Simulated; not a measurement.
# C2H6SZn: single points with varied inputs, part 2 of 2

Gaussian basis; the settings change from run to run.

## (9) BLYP/pcseg-2

This run has charge +1, multiplicity 2, atoms shaken by 0.08 Å, a grid of angular degree 47, D4 dispersion.

in.yaml reads:

```yaml
crystal:
  periodic: [false, false, false]
  atoms:
    - {symbol: C, position_ang: [-1.053882, 0.631604, 0.263638]}
    - {symbol: C, position_ang: [-0.161523, -0.369699, 0.695909]}
    - {symbol: Zn, position_ang: [1.201305, -0.682185, -0.418742]}
    - {symbol: S, position_ang: [2.697865, -1.365711, -1.818124]}
    - {symbol: H, position_ang: [-1.763913, 0.411735, -0.639463]}
    - {symbol: H, position_ang: [-1.906686, 0.773765, 1.094858]}
    - {symbol: H, position_ang: [-0.689159, 1.688613, 0.077717]}
    - {symbol: H, position_ang: [0.317824, 0.097526, 1.714619]}
    - {symbol: H, position_ang: [-0.792939, -1.134140, 1.124734]}
    - {symbol: H, position_ang: [2.433941, -0.469999, -2.809873]}
basis:
  gaussian: {orbitals: pcseg-2, final_grid: {core_spheres: 20, valence_spheres: 16, degree: 47}}
total_charge: 1
magnetization: {spin_polarized: true, initial_magnetization: 1}
hamiltonian: {xc: {name: BLYP}, dispersion: d4}
output: {forces: true}
```

Launch:

```bash
$ dft run in.yaml --threads 2 --pin off --events-out ev --progress --plain --max-ram 32768MiB --backend cpu
```

What it wrote:

```text
Functional definition: BLYP
  name "BLYP"
  cite "Becke, Phys. Rev. A 38, 3098 (1988) doi:10.1103/PhysRevA.38.3098"
  cite "Lee, Yang & Parr, Phys. Rev. B 37, 785 (1988) doi:10.1103/PhysRevB.37.785"
  parameter beta = 0.0042
  parameter a = 0.04918
  parameter b = 0.132
  parameter c = 0.2533
  parameter d = 0.349
  exchange = b88_x(beta = beta)
  correlation = lyp_c(a = a, b = b, c = c, d = d)
1335 factors; their error is unknown
mean field evaluation 1: about -61387.1508 eV, gradient 9.6e1 eV
mean field evaluation 2: about -61076.6025 eV, gradient 2.2e2 eV
mean field evaluation 4: about -61404.8915 eV, gradient 5.2e1 eV
mean field evaluation 8: about -61421.2558 eV, gradient 8.9e0 eV
mean field evaluation 16: about -61422.0088 eV, gradient 1.7e-1 eV
mean field evaluation 32: about -61421.6922 eV, gradient 2.7e0 eV
mean field -61421.95548807 eV, -2257.2152308899 hartree, gradient 4.4e-5 eV, S^2 0.752746; 2 other end points of the search recorded, 0 dependent functions left out
the calculation of the forces begins
reference -61421.95587500 eV, -2257.2152451093 hartree; 32, 31 occupied and 202, 203 virtual orbitals, 1335 factors
Total energy: -61422.29577608 eV, -2257.2277362435 hartree
Atom 0 at    -1.053882     0.631604     0.263638 Å, force    -4.481422     3.943928    -1.562845 eV/Å
Atom 1 at    -0.161523    -0.369699     0.695909 Å, force    -0.863985     0.417059     5.286322 eV/Å
Atom 2 at     1.201305    -0.682185    -0.418742 Å, force     2.136643    -0.510242    -1.124620 eV/Å
Atom 3 at     2.697865    -1.365711    -1.818124 Å, force     0.673434    -0.309629    -0.651798 eV/Å
Atom 4 at    -1.763913     0.411735    -0.639463 Å, force     1.000823    -0.037840     1.155705 eV/Å
Atom 5 at    -1.906686     0.773765     1.094858 Å, force     1.167409    -0.141575    -1.167114 eV/Å
Atom 6 at    -0.689159     1.688613     0.077717 Å, force     0.007960    -1.070175     0.199101 eV/Å
Atom 7 at     0.317824     0.097526     1.714619 Å, force     0.062165    -1.015691    -1.884201 eV/Å
Atom 8 at    -0.792939    -1.134140     1.124734 Å, force     0.356654    -1.269357    -0.275125 eV/Å
Atom 9 at     2.433941    -0.469999    -2.809873 Å, force    -0.059682    -0.006477     0.024575 eV/Å
Dipole moment:    -0.277216     0.310345     0.077605 e Å
```

Run time: 29 s. Hardware: 2 threads, shared host; peak memory 0.74 GiB.

Largest force 6.171 eV/Å, ⟨S²⟩ 0.753.

## (10) CCSD/x2c-TZVPPall

Options: a point charge of 2.00 e beside it.

in.yaml reads:

```yaml
crystal:
  periodic: [false, false, false]
  atoms:
    - {symbol: C, position_ang: [-1.195608, 0.761908, 0.376452]}
    - {symbol: C, position_ang: [-0.192648, -0.273701, 0.880600]}
    - {symbol: Zn, position_ang: [1.199448, -0.758463, -0.393735]}
    - {symbol: S, position_ang: [2.765037, -1.314972, -1.805046]}
    - {symbol: H, position_ang: [-1.731261, 0.415656, -0.511200]}
    - {symbol: H, position_ang: [-1.950394, 0.991458, 1.136027]}
    - {symbol: H, position_ang: [-0.712205, 1.705796, 0.111600]}
    - {symbol: H, position_ang: [0.304522, 0.087692, 1.786563]}
    - {symbol: H, position_ang: [-0.709150, -1.195509, 1.167083]}
    - {symbol: H, position_ang: [2.305360, -0.470966, -2.745643]}
basis:
  gaussian: {orbitals: x2c-TZVPPall, point_charges: [{charge: 2.00, position_ang: [7.127, -0.563, -0.635]}]}
hamiltonian: {xc: {name: HF}}
correlation: {method: ccsd}
```

Launch:

```bash
$ dft run in.yaml --threads 2 --pin off --events-out ev --progress --plain --max-ram 32768MiB --backend cuda --devices 0, --max-vram 18GiB
```

What it wrote:

```text
Functional definition: HF
  name "HF"
  cite "Fock, Z. Phys. 61, 126 (1930) doi:10.1007/BF01340294"
  parent pbe
  exchange = exact_x
  correlation = 0
1533 factors; integrals over basis functions are off by at most 1.0e-3 eV
mean field evaluation 1: about -61826.9319 eV, gradient 3.4e1 eV
mean field evaluation 2: about -61827.2381 eV, gradient 3.4e1 eV
mean field evaluation 4: about -61830.2577 eV, gradient 7.7e0 eV
mean field evaluation 8: about -61830.3333 eV, gradient 5.1e-1 eV
mean field evaluation 16: about -61826.9317 eV, gradient 3.4e1 eV
mean field -61830.33429568 eV, -2272.2228752604 hartree, gradient 5.2e-6 eV, S^2 0.000000; 0 other end points of the search recorded, 0 dependent functions left out
12 core orbitals not correlated: weight in the atoms' cores, before any rotation towards them, 1.000 or more for the frozen orbitals, at most 0.000 for the correlated occupied ones
reference -61830.33429568 eV, -2272.2228752604 hartree; 20, 20 occupied and 220, 220 virtual orbitals, 1533 factors
second order -37.94888312 eV of doubles, -0.00000000 eV of singles
cycle   1  -35.10363978 eV  change     2.8e0 eV  update   1.6e-1
cycle   2  -36.44237551 eV  change    -1.3e0 eV  update   8.2e-2
cycle   3  -36.75938651 eV  change   -3.2e-1 eV  update   2.7e-2
cycle   4  -36.70137706 eV  change    5.8e-2 eV  update   9.4e-3
cycle   5  -36.68354546 eV  change    1.8e-2 eV  update   3.8e-3
cycle   6  -36.68765182 eV  change   -4.1e-3 eV  update   1.4e-3
cycle   7  -36.68749994 eV  change    1.5e-4 eV  update   6.1e-4
cycle   8  -36.68638997 eV  change    1.1e-3 eV  update   2.0e-4
cycle   9  -36.68656905 eV  change   -1.8e-4 eV  update   6.5e-5
cycle  10  -36.68671657 eV  change   -1.5e-4 eV  update   2.2e-5
cycle  11  -36.68665459 eV  change    6.2e-5 eV  update   1.1e-5
cycle  12  -36.68664819 eV  change    6.4e-6 eV  update   4.1e-6
Total energy: -61867.02094387 eV, -2273.5710847142 hartree
Relativity: scalar
```

Run time: 7 s. Hardware: 1 × H100 (card shared with other runs) with 2 threads, shared host; peak host memory 0.81 GiB.

T1 0.014.

## (11) The runs in one table

```
                level  charge  multiplicity               geometry  functions  energy (eV)   time
     RPA/x2c-TZVPPall       0             3                relaxed        252   -61873.499  3 min
        wPBEh/pcseg-2       0             1                 scaled        234   -61417.308   11 s
 r2SCANh/x2c-TZVPPall       0             1                relaxed        252   -61905.700   15 s
    B97M-V/def2-TZVPP       0             1                relaxed        252   -61802.734   20 s
    SPW92/aug-cc-pVDZ       0             1                relaxed        186   -61292.209  4.6 s
PBE-QIDH/x2c-TZVPPall       0             1                relaxed        252   -61888.756   36 s
        HSE06/cc-pVDZ       0             1                relaxed        119   -61415.625  4.3 s
         BLYP/pcseg-2       1             2                 shaken        234   -61422.296   29 s
    CCSD/x2c-TZVPPall       0             1  relaxed, point charge        252   -61867.021    7 s
```

## (12) Outcome

What follows sums up all 2 parts.

```
                                         quantity                    value
                                             runs                        9
                                         quickest     HSE06/cc-pVDZ, 4.3 s
                                          slowest  RPA/x2c-TZVPPall, 3 min
spread of total energies, same state and geometry                 613.5 eV
                  dipole, same state and geometry           1.89 to 2.06 D
```

In words: Run time spans a factor of 42, from HSE06/cc-pVDZ to RPA/x2c-TZVPPall. The jobs differ in tasks and options as well as level. The totals spread over 613 eV; they can't be compared across methods or bases. Some of these runs are scalar-relativistic and others not, which shifts the totals of all-electron atoms past neon by eV; core potentials, where a basis has them, take the core out of the total altogether. At that geometry and state the dipole changes by 9 % between the lowest and highest value.

Hardware used for the timed runs behind this: 2 threads (processor not recorded), plus one NVIDIA H100 GPU for one of the runs. Some GPUs were shared, and the program was a development build.
